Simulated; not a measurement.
# Si: the cost of one run

Method: DFT PBE, scalar-relativistic, plane waves, PAW.

## Step 1: The system as given

The structure is cubic, space group F-43m (No. 216). The conventional cell has a = 5.644 Å, b = 5.644 Å, c = 5.644 Å, α = 90.00°, β = 90.00°, γ = 90.00°. Mn (site symmetry -43m) is surrounded by 4 S at 2.44 Å. S (site symmetry -43m) has 4 Mn at 2.44 Å as nearest neighbours.

Coordinates:

```cif
data_structure
_symmetry_space_group_name_H-M 'P 1'
_symmetry_Int_Tables_number 1
_cell_length_a 3.9913
_cell_length_b 3.9913
_cell_length_c 3.9913
_cell_angle_alpha 60.000
_cell_angle_beta 60.000
_cell_angle_gamma 60.000
_cell_volume 44.96
loop_
_atom_site_label
_atom_site_type_symbol
_atom_site_fract_x
_atom_site_fract_y
_atom_site_fract_z
_atom_site_occupancy
Mn1 Mn 0.00000 0.00000 0.00000 1
S1 S 0.75000 0.75000 0.75000 1
```

This cell was relaxed beforehand with the same method: volume 22.48 Å³/atom, gap on the mesh none (metal), site moments up to 4.2 μB.

## Step 2: The film's bulk: Si

Relaxed beforehand at this level: -635.8098 eV/atom, gap on the mesh 0.62 eV.

```
Si
1.0
     0.00000   -2.73488   -2.73488
     2.73488    0.00000   -2.73488
     2.73488   -2.73488    0.00000
Si
2
Direct
  0.00000 0.00000 0.00000
  0.75000 0.75000 0.75000
```


## Step 3: Si strained to the base's plane

The (111) plane of Si is fitted to the (111) plane of MnS, a strain of +3.2 % along x and +3.2 % along y; the third vector and the atoms relax.

The input, input.yaml:

```yaml
crystal:
  lattice:
    - [3.991250839, 0.0, 0.0]
    - [-1.9956254195, 3.4565246194, 0.0]
    - [1.9956254195, -1.1521748731, 3.04103433]
  atoms:
    - { symbol: Si, position: [0.0, 0.0, 0.0] }
    - { symbol: Si, position: [0.75, 0.25, 0.75] }
basis:
  ecutwfc: 420
kpoints:
  mp_grid: { grid: [9, 9, 11] }
hamiltonian:
  xc: pbe
scf:
  occupations: { method: gaussian, width: 0.1 }
output:
  forces: true
  stress: true
  eigenvalues: true
relax:
  adjacent_minimum: "off"
  f_tol: 0.01
  max_steps: 50
  cell: { fix: [a, b, gamma], stress_tol: 0.1 }
```

Q: Estimate wall time and peak memory on 1 thread of an Arm CPU, shared host.

About 27 s, with a peak of 0.38 GiB.
